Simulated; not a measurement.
# SrMg: equation of state with PBE

Crystal: SrMg.

```
Sr Mg
1.0
     4.05167    0.00000    0.00000
    -2.02584    3.50885    0.00000
     0.00000    0.00000    5.58938
Sr Mg
1 1
Direct
  0.00000 0.00000 0.00000
  0.66667 0.33333 0.50000
```

The cell comes from a database or a generator and needn't be the stable form of this composition.

* Program: an electronic-structure code
* Task: equation of state
* Functional: PBE
* Potentials or basis: built-in PAW
* Cutoff: 420 eV
* Density cutoff: 1680 eV
* k mesh: 8 × 8 × 5
* Occupations: fermi-dirac, width 0.05 eV
* Spin: no spin polarisation

```
Equilibrium volume                        : 39.90 Å³/atom
Bulk modulus at fixed shape and positions : 16.6 GPa
Pressure derivative of the bulk modulus   : 3.6
```

Energy against volume, from the lowest point:
```tsv
volume (Å³/atom)	energy (meV/atom)
37.347	9.35
38.142	4.27
38.937	1.22
39.731	0.00
40.526	0.46
41.321	2.45
42.115	5.84
```

All runs of the series together: 22 s on 2 threads of Intel(R) Xeon(R) Processor @ 2.50GHz (Skylake/Cascade Lake) (shared host).

Caveat: the cell was scaled at fixed shape and fractional positions, which overstates the stiffness of a crystal with free parameters, most of all of layers and chains.
